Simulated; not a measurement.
# LaIn2Rh (Cmcm): melt, quench and glass, part 4 of 4

Aim: pack the atoms of LaIn2Rh (Cmcm) at random at 1.15 times the crystal's volume, melt them at 2760 K, quench, and relax to a glass.

DFT PBEsol, scalar-relativistic, plane waves, PAW. The steps go on from the part before.

### Step 14. The glass on a finer mesh

Input file input.yaml:

```yaml
crystal:
  lattice:
    - [8.3720832817, 0.0, 0.0]
    - [0.0, 8.3720832817, 0.0]
    - [0.0, 0.0, 8.3720832817]
  atoms:
    - { symbol: In, position: [0.6895999524, 0.2503465595, 0.6676729655] }
    - { symbol: In, position: [0.1755128795, 0.2255697644, 0.356414484] }
    - { symbol: In, position: [0.3836128321, 0.7718267633, 0.5325360253] }
    - { symbol: In, position: [0.2572508145, 0.7512172331, -0.1230352838] }
    - { symbol: In, position: [0.87824032, 0.2366074134, 0.0933637927] }
    - { symbol: In, position: [0.1555092162, 0.4863174086, 0.1181634831] }
    - { symbol: In, position: [0.8041955805, 1.0324599113, 0.418736301] }
    - { symbol: In, position: [0.6024832197, 0.846683693, 0.8453631097] }
    - { symbol: In, position: [0.4822177796, 0.3926023492, 0.4093722413] }
    - { symbol: In, position: [0.4739582163, 0.0456503215, 0.1117875814] }
    - { symbol: In, position: [0.5908697894, 0.744067345, 0.2498272553] }
    - { symbol: In, position: [0.212027891, 0.4746999238, 0.6472452791] }
    - { symbol: La, position: [1.09856809, 0.8685238676, 0.2367787888] }
    - { symbol: La, position: [0.9539009202, 1.0243852464, 0.7830699968] }
    - { symbol: La, position: [0.8834984046, 0.5785202452, 0.8270633057] }
    - { symbol: La, position: [0.8680676211, 0.5188515822, 0.4360659887] }
    - { symbol: La, position: [0.3264118347, 0.1100994131, 0.7181409168] }
    - { symbol: La, position: [0.517965813, 0.419166176, 0.9864682755] }
    - { symbol: Rh, position: [0.5280318977, 0.5286546375, 0.7077978047] }
    - { symbol: Rh, position: [0.8441645243, 0.5662655912, 0.1283377052] }
    - { symbol: Rh, position: [0.2181640125, 0.2004262678, -0.0102505319] }
    - { symbol: Rh, position: [0.7226303653, 0.764788193, 0.5660683449] }
    - { symbol: Rh, position: [0.8226675581, -0.0962140352, 0.0932150903] }
    - { symbol: Rh, position: [0.0570301646, 0.7894527535, 0.5941832628] }
basis:
  ecutwfc: 420
kpoints:
  mp_grid: { grid: [2, 2, 2] }
hamiltonian:
  xc: pbesol
scf:
  occupations: { method: gaussian, width: 0.05 }
output:
  forces: true
  stress: true
  eigenvalues: true
  populations: true
  dos: { projected: true, de: 0.05 }
  bader: true
  write_density: true
  write_potential: true
  elf: true
  volumetric_format: npy
```

Command:

```bash
dft run input.yaml --threads 8 --pin off --max-ram 14336MiB --backend cpu --events-out ev --progress --plain --runs-dir out
```

What it wrote:

```text
Warning: RAYON_NUM_THREADS=8 ignored (pool sized by the plan → 8); use --threads N
La: projections on atomic orbitals take those of the free atom [Kr 4d10] 4f0 5s2 5p6 5d1 6s2, of charge +0.00 (hamiltonian.pseudopotentials.projection_atoms); the dataset's partial waves leave at most 1.9e-5 of an orbital's norm unspanned inside its sphere
Engine: dft, aarch64-unknown-linux-gnu
Pseudopotentials: kind: paw
Pseudopotential: In, paw, valence charge 13, recommended cutoff 420 eV (normal), In.paw
Pseudopotential: La, paw, valence charge 11, recommended cutoff 420 eV (normal), La.paw
Pseudopotential: Rh, paw, valence charge 17, recommended cutoff 420 eV (normal), Rh.paw
Functional definition: PBEsol
  exchange = pbesol_x
  correlation = pbesol_c
Crystal: 24 atoms, lattice volume = 586.814 Å³
Basis set: ecut = 420 eV, 11459 PW (Γ), exchange–correlation on 120×120×120 points (8 copies of the dense FFT grid, shifted against one another)
Bands: 195, of which v1, the nominal top of the filled ones, is band 162 counted from 1 (161 counted from 0)
Symmetry: 1 space group operations
Space group: P1 (ITA 1), of the structure as read, at distance tolerance 8.4e-5 Å
k-points: 8
Non-local potential: In, projectors of the file, l = 0: 2, l = 1: 2, l = 2: 2, l = 3: 2
Non-local potential: La, projectors of the file, l = 0: 3, l = 1: 2, l = 2: 2, l = 3: 3
Non-local potential: Rh, projectors of the file, l = 0: 3, l = 1: 2, l = 2: 2, l = 3: 1
PAW form: soft (Blöchl's): semilocal exchange-correlation on the pseudo side does not see the compensation charge
PAW frozen core: In, regenerated for the run's functional, and the local potential with it (the file was generated under x = pbe(κ = 0.804, μ = 0.2195149727645171), c = pbe(β = 0.06672455060314922))
PAW frozen core: La, regenerated for the run's functional, and the local potential with it (the file was generated under x = pbe(κ = 0.804, μ = 0.2195149727645171), c = pbe(β = 0.06672455060314922))
PAW frozen core: Rh, regenerated for the run's functional, and the local potential with it (the file was generated under x = pbe(κ = 0.804, μ = 0.2195149727645171), c = pbe(β = 0.06672455060314922))
PAW one-centre angular grid: In, 590 points (default); XC on 64 Gauss nodes
PAW one-centre angular grid: La, 590 points (default); XC on 64 Gauss nodes
PAW one-centre angular grid: Rh, 590 points (default); XC on 64 Gauss nodes
Initial density: superposition of atomic densities (neutral atoms: chi_scale 0, normalization atom), corrected by the library's trained network
Initial wavefunctions: pseudopotential atomic-orbital guess
Functional: x = pbesol(κ = 0.804, μ = 0.12345679012345678), c = pbesol(β = 0.046)
SCF iter   1: F=—  HF=-141313.972105 eV  |F-HF|=—  |Δ(HF+E_count)|=         —  Δρ=8.70e-3  dr2=6.68e-1  ethr=1.77e-3  ⟨swp⟩=6.0  Hψ=5580  notcnv=0  defer=89
preconditioner: auto → Kerker (q_TF=auto, 2.471 Å⁻¹)  [metal: Δε(μ)=0.013 eV  Ē_g=11.533 eV  σ=0.050 eV  W_gap=0.14  n_scr=146 (ndim 8)  ℏωp=24.9 eV  f_vac=0.001  D(μ)=23.25/eV (n_scr^D=178)]
SCF iter   2: F=—  HF=-141313.902465 eV  |F-HF|=—  |Δ(HF+E_count)|=   6.96e-2  Δρ=3.39e-3  dr2=1.22e-1  ethr=2.06e-4  ⟨swp⟩=2.1  Hψ=2336  notcnv=0  defer=185
SCF iter   3: F=—  HF=-141313.886055 eV  |F-HF|=—  |Δ(HF+E_count)|=   1.64e-2  Δρ=9.02e-4  dr2=1.25e-2  ethr=3.78e-5  ⟨swp⟩=2.0  Hψ=2559  notcnv=0  defer=185
SCF iter   4: F=—  HF=-141313.883763 eV  |F-HF|=—  |Δ(HF+E_count)|=   2.29e-3  Δρ=2.56e-4  dr2=9.95e-4  ethr=3.85e-6  ⟨swp⟩=2.0  Hψ=1778  notcnv=0  defer=185
SCF iter   5: F=—  HF=-141313.883609 eV  |F-HF|=—  |Δ(HF+E_count)|=   1.54e-4  Δρ=1.05e-4  dr2=1.11e-4  ethr=3.07e-7  ⟨swp⟩=2.0  Hψ=2120  notcnv=0  defer=185
SCF iter   6: F=—  HF=-141313.883592 eV  |F-HF|=—  |Δ(HF+E_count)|=   1.74e-5  Δρ=3.46e-5  dr2=1.32e-5  ethr=3.43e-8  ⟨swp⟩=2.0  Hψ=2639  notcnv=0  defer=185
SCF iter   7: F=—  HF=-141313.883228 eV  |F-HF|=—  |Δ(HF+E_count)|=   3.64e-4  Δρ=1.20e-5  dr2=1.59e-6  ethr=4.07e-9  ⟨swp⟩=2.0  Hψ=2716  notcnv=0  defer=192
SCF iter   8: F=—  HF=-141313.883228 eV  |F-HF|=—  |Δ(HF+E_count)|=   1.51e-7  Δρ=4.91e-6  dr2=3.01e-7  ethr=4.90e-10  ⟨swp⟩=2.0  Hψ=2630  notcnv=0  defer=192
SCF iter   9: F=-141313.883228 eV  HF=-141313.883228 eV  |F-HF|=2.86e-8  |Δ(HF+E_count)|=   2.73e-8  Δρ=2.24e-6  dr2=5.15e-8  ethr=3.09e-11  ⟨swp⟩=19.1  Hψ=14324  notcnv=0
SCF 1 converged in 9 iterations: F = -141313.883228 eV  dr2 = 5.15e-8
SCF converged after 9 iterations
Free energy (F): -141313.883228 eV
Harris-Foulkes:  -141313.883228 eV  (|F-HF|=2.86e-8)
Internal energy: -141313.851249 eV  (E = F + TS)
E sigma→0 (E₀):  -141313.867238 eV
Entropy (-TS):   -0.031979 eV (-1.332 meV/atom)
Fermi energy:    12.542767 eV
--- Per-component energies (eV) ---
  E_band       = -1524.814935
  E_kinetic    = 7548.306193
  E_local      = -32201.121183  (includes V_loc(G=0)·N_el)
  E_nonlocal   = 7157.166968
  E_hartree    = 12694.072830
  E_xc         = -4730.405353
  E_vxc        = -3768.628755  (∫ρ·V_xc dr)
  E_paw        = -102122.008467  (= ΣΔE_a)
  E_vpaw       = -5648.698372  (= ΣTr[D̂ρ^β])
  E_aug_tail   = 0.005342  (compensation charges beyond the density's cutoff)
  E_ewald      = -29665.372664
  E_core_change = 5.505085  (= ΣΔE_core)
  E_smearing   = -0.031979  (= −TS)
  E_closure    = -0.000000  (closes the sum)
  Σ components = -141313.883228   (vs F -141313.883228, Δ=0.00e0)
--- Forces (eV/Å), atoms counted from 1 ---
  atom   1  In    -0.11944810    -0.02774221     0.12204237
  atom   2  In    -0.00164111    -0.01635726     0.06505342
  atom   3  In     0.21759046     0.07239447    -0.40995068
  atom   4  In     0.08490515    -0.12213011     0.30439362
  atom   5  In     0.04851523    -0.09682419     0.29167850
  atom   6  In    -0.03768413     0.38790017    -0.03030690
  atom   7  In    -0.16075207     0.24761093    -0.38542331
  atom   8  In    -0.01131081    -0.00992143     0.13762461
  atom   9  In     0.09800991     0.06204762    -0.47412896
  atom  10  In     0.02448720    -0.15718141     0.28461287
  atom  11  In    -0.22310289    -0.25212732     0.14617991
  atom  12  In    -0.35543053    -0.26575087     0.11598160
  atom  13  La     0.22690903    -0.45026277    -0.40852117
  atom  14  La    -0.02724282    -0.18556246     0.41751298
  atom  15  La     0.49806755     0.04409543     0.26333976
  atom  16  La     0.19016143    -0.55166434    -0.20921885
  atom  17  La     0.38746193     0.43147866    -0.28970127
  atom  18  La    -0.12918552     0.19133832     0.56535115
  atom  19  Rh     0.02247905     0.33665496    -0.34139294
  atom  20  Rh    -0.51673858     0.13721396    -0.18868465
  atom  21  Rh    -0.13544676    -0.50983455     0.15426129
  atom  22  Rh    -0.13277840     0.10917107     0.02051780
  atom  23  Rh    -0.42944710     0.58860573     0.07733013
  atom  24  Rh     0.48173201     0.03679152    -0.22861166
  max |Σ_I F_I| component: 1.10e-4 eV/Å
--- Stress (GPa, compression-positive) ---
        0.829523      -0.410090      -1.058286
       -0.410090       0.165291       0.155697
       -1.058286       0.155698       0.591397
  P = ⅓ Tr σ = 0.5287 GPa (5.287 kbar)
--- Band table (eV; the first three rows and the last of 8) ---
  k-point 0: bands = ["-65.5303", "-65.4915", "-65.3768", "-65.3479", "-65.3180", "-65.3135", "-33.7072", "-33.6553", "-33.4805", "-33.4620", "-33.4377", "-33.4191", "-33.4162", "-33.3910", "-33.3721", "-33.3611", "-33.3237", "-33.3008", "-33.2822", "-33.2657", "-33.2539", "-33.2463", "-33.1897", "-33.1625", "-19.9498", "-19.9118", "-19.7860", "-19.7160", "-19.6430", "-19.4913", "-4.4022", "-4.3048", "-3.9733", "-3.9683", "-3.8956", "-3.8865", "-3.8272", "-3.7799", "-3.7640", "-3.7141", "-3.6329", "-3.5993", "-3.5522", "-3.4421", "-3.4064", "-3.3294", "-3.1876", "-3.0870", "-2.1101", "-2.0885", "-2.0614", "-2.0417", "-2.0233", "-2.0042", "-1.9966", "-1.9910", "-1.9730", "-1.9557", "-1.9466", "-1.9356", "-1.9164", "-1.9045", "-1.8924", "-1.8875", "-1.8729", "-1.8646", "-1.8487", "-1.8444", "-1.8326", "-1.8254", "-1.8164", "-1.8103", "-1.8016", "-1.7999", "-1.7920", "-1.7801", "-1.7726", "-1.7559", "-1.7473", "-1.7321", "-1.7250", "-1.7128", "-1.6960", "-1.6932", "-1.6878", "-1.6822", "-1.6801", "-1.6759", "-1.6681", "-1.6610", "-1.6574", "-1.6478", "-1.6443", "-1.6362", "-1.6339", "-1.6256", "-1.6219", "-1.6166", "-1.6112", "-1.6023", "-1.5857", "-1.5623", "-1.5526", "-1.5486", "-1.5378", "-1.5191", "-1.5053", "-1.4889", "4.0325", "5.4676", "5.6305", "6.0796", "6.4604", "6.7135", "7.2233", "7.3516", "7.5618", "7.6265", "8.3813", "8.5795", "8.9729", "9.1594", "9.2566", "9.3099", "9.3635", "9.4459", "9.5336", "9.5972", "9.6323", "9.6409", "9.6960", "9.7799", "9.8441", "9.8798", "9.9297", "10.0521", "10.0728", "10.1652", "10.2530", "10.3134", "10.4299", "10.4855", "10.5075", "10.5495", "10.6262", "10.6541", "10.7399", "10.7824", "10.8232", "10.9435", "11.0344", "11.0405", "11.0917", "11.1953", "11.2897", "11.3723", "11.5730", "11.7297", "11.8984", "11.9141", "12.0847", "12.1302", "12.7802", "12.9440", "13.0723", "13.3407", "13.5024", "13.6462", "13.6628", "13.8112", "13.8343", "14.0762", "14.1032", "14.1511", "14.2261", "14.3272", "14.3526", "14.4358", "14.5076", "14.5298", "14.5731", "14.6599", "14.6854", "14.7278", "14.7379", "14.7660", "14.8016", "14.8190", "14.8298", "14.8614", "14.8711", "14.8797", "14.9151", "14.9250", "14.9404"]
[... 3 lines left out ...]
--- Löwdin populations: 24 sites ---
  site symbol       q [e]
     0     In     13.1885
     1     In     13.1325
     2     In     13.0880
     3     In     13.0867
     4     In     13.1221
     5     In     13.1258
     6     In     13.0358
     7     In     13.0947
     8     In     13.0198
     9     In     13.0348
    10     In     13.1464
    11     In     13.1270
    12     La     10.7414
    13     La     10.8867
    14     La     10.9146
    15     La     10.8810
    16     La     10.8832
    17     La     10.7856
    18     Rh     16.8159
    19     Rh     16.8369
    20     Rh     16.8574
    21     Rh     16.8593
    22     Rh     16.8657
    23     Rh     16.8573
  spilling = 0.001891 (of n_electrons = 324.000000)
--- Bader charges: 24 sites ---
  site symbol  charge [e]  shift [e]
     0     In     -0.5012     0.0001
     1     In     -0.2598     0.0000
     2     In      0.0539     0.0000
     3     In     -0.1879     0.0000
     4     In      0.0083     0.0000
     5     In     -0.1016     0.0005
     6     In      0.0682     0.0003
     7     In      0.0073     0.0004
     8     In     -0.0638     0.0000
     9     In      0.0195     0.0001
    10     In      0.0491     0.0002
    11     In     -0.1729     0.0001
    12     La      1.2539     0.0001
    13     La      1.1334     0.0000
    14     La      1.1720     0.0002
    15     La      1.1511     0.0001
    16     La      1.0231     0.0002
    17     La      1.1945     0.0004
    18     Rh     -0.9591     0.0001
    19     Rh     -1.0239     0.0000
    20     Rh     -1.0567     0.0002
    21     Rh     -0.8296     0.0006
    22     Rh     -0.9320     0.0001
    23     Rh     -1.0456     0.0000
  estimated error of the sums over rays = 8.2e-4 e
```

Run time: 46 s. Hardware: 8 threads of Arm Neoverse V1, shared host; peak memory 4.2 GiB.

In short: volume 24.451 Å³/atom, pressure 0.53 GPa, a metal on this mesh.

States per cell in windows of 1 eV (zero at the Fermi level), total and by projection:

```
from  to  total  Rh 4d  In 5p  La 5d  In 5s
  -7  -6   4.70   0.23   1.19   0.36   2.34
  -6  -5   6.59   0.78   1.58   0.64   2.94
  -5  -4   7.95   1.86   1.42   0.97   3.14
  -4  -3  12.59   7.38   2.22   1.69   0.32
  -3  -2  31.62  20.74   4.60   3.50   0.64
  -2  -1  24.88  15.02   4.11   2.67   1.11
  -1   0  13.97   3.45   4.97   3.21   0.85
   0   1  14.50   2.17   4.80   4.60   0.86
```

Density in a lattice plane of the grid's cell (edges 8.37 and 8.37 Å, at 0.032 of the third edge), which holds In and La.

Values in e/Å³, 12 rows by 12 columns:
```
0.39 0.14 0.14 0.15 0.12 0.11 0.12 0.11 0.08 0.09 0.17 0.47
1.69 0.47 0.13 0.26 0.42 0.19 0.11 0.12 0.10 0.08 0.53 1.66
1.65 0.54 0.16 0.92 1.51 0.71 0.12 0.10 0.09 0.10 0.65 1.61
0.66 0.17 0.13 0.77 1.37 0.59 0.09 0.07 0.09 0.10 0.19 0.70
0.10 0.08 0.07 0.15 0.27 0.13 0.05 0.05 0.09 0.16 0.18 0.13
0.09 0.07 0.07 0.06 0.06 0.04 0.03 0.04 0.15 1.14 1.81 0.29
0.10 0.09 0.10 0.08 0.04 0.03 0.02 0.04 0.24 5.51 9.41 0.68
0.10 0.14 0.15 0.09 0.05 0.04 0.04 0.05 0.13 0.97 1.53 0.28
0.11 0.20 0.17 0.09 0.09 0.20 0.25 0.12 0.09 0.16 0.21 0.15
0.12 0.13 0.12 0.10 0.21 2.35 4.40 0.46 0.12 0.20 0.31 0.20
0.11 0.09 0.11 0.14 0.27 3.99 7.69 0.65 0.13 0.28 0.52 0.27
0.10 0.09 0.15 0.17 0.17 0.40 0.55 0.18 0.09 0.15 0.26 0.19
```
Columns run along the first of these edges and rows up along the second, over one cell in 12 and 12 even steps from the bottom left corner. Atoms in the plane (fractional): In at (0.80, 0.42), In at (0.47, 0.11), La at (0.95, 0.78).

ELF in the same plane.

Ten even steps from '0' (0.00) to '9' (0.84):
```
111232223333333322222221
742233221112344322112578
995122223211344332115998
597112689852234332128930
696115999983123332128952
984116999983123332114999
631114799972012333211356
112211256531012233332111
222221111110011233333322
333332211110011222322323
333334321110001223100233
222334332100001223000132
111223322111111123211332
111222222222222222222332
112221123333333223333432
111211233332332333333332
111112343310023232222233
311123443310013222222233
322223333321132222222233
212222233323322222233332
```
Columns run along the first of these edges and rows up along the second, over one cell in 24 and 20 even steps from the bottom left corner. Atoms in the plane (fractional): In at (0.80, 0.42), In at (0.47, 0.11), La at (0.95, 0.78).

Both are smooth fields of the valence electrons: close to the nuclei they are not physical.

The highest ELF values outside the cores: 0.51 beside In, off the lines to its neighbours, 1.6 Å from In; 0.48 between the atoms, 1.6 Å from In.

### Step 15. What came out

This closing draws on all 4 parts.

```
                                quantity                                     value
                          liquid: length                         120 steps of 3 fs
liquid: temperature, first and last step                           2645 and 3180 K
        liquid: temperature, second half          mean 2646 K, from 1664 to 3432 K
   liquid: potential energy, second half  +286 meV/atom from this run's first step
                          quench: length                         120 steps of 3 fs
quench: temperature, first and last step                            2645 and 644 K
        quench: temperature, second half           mean 1143 K, from 617 to 2064 K
   quench: potential energy, second half  -122 meV/atom from this run's first step
                      glass over crystal                             +306 meV/atom
            volume of glass over crystal                                     1.088
      gap on the mesh, glass and crystal                none (metal), none (metal)
```

Liquid: Against a set 2760 K the second half averages 2646 K with a spread of 338 K (in equilibrium 24 atoms would scatter by about 460 K, over a far longer run). Over the second half La atoms stand 0.8 Å (root mean square) from where they began, and the farthest move is 1.9 Å. No element travels much more than 1 Å, so the liquid hasn't yet diffused. Quench: Under a schedule from 2760 to 300 K over 360 fs, the atoms average 683 K over the last tenth of the run. Such a rate, of order 10^16 K/s, is far beyond any furnace or quench, and the atoms lag the set-point. Over the second half In atoms stand 0.7 Å (root mean square) from where they began, and the farthest move is 1.1 Å. The glass lies 306 meV/atom above the crystal at +8.8 % in volume. It was relaxed at the zone centre and read on a 2×2×2 mesh, where it is no exact minimum (largest force component 0.59 eV/Å), and it is one small sample. The runs last under a picosecond at the zone centre alone, so the structures keep a memory of the random packing. Spin–orbit coupling is left out.
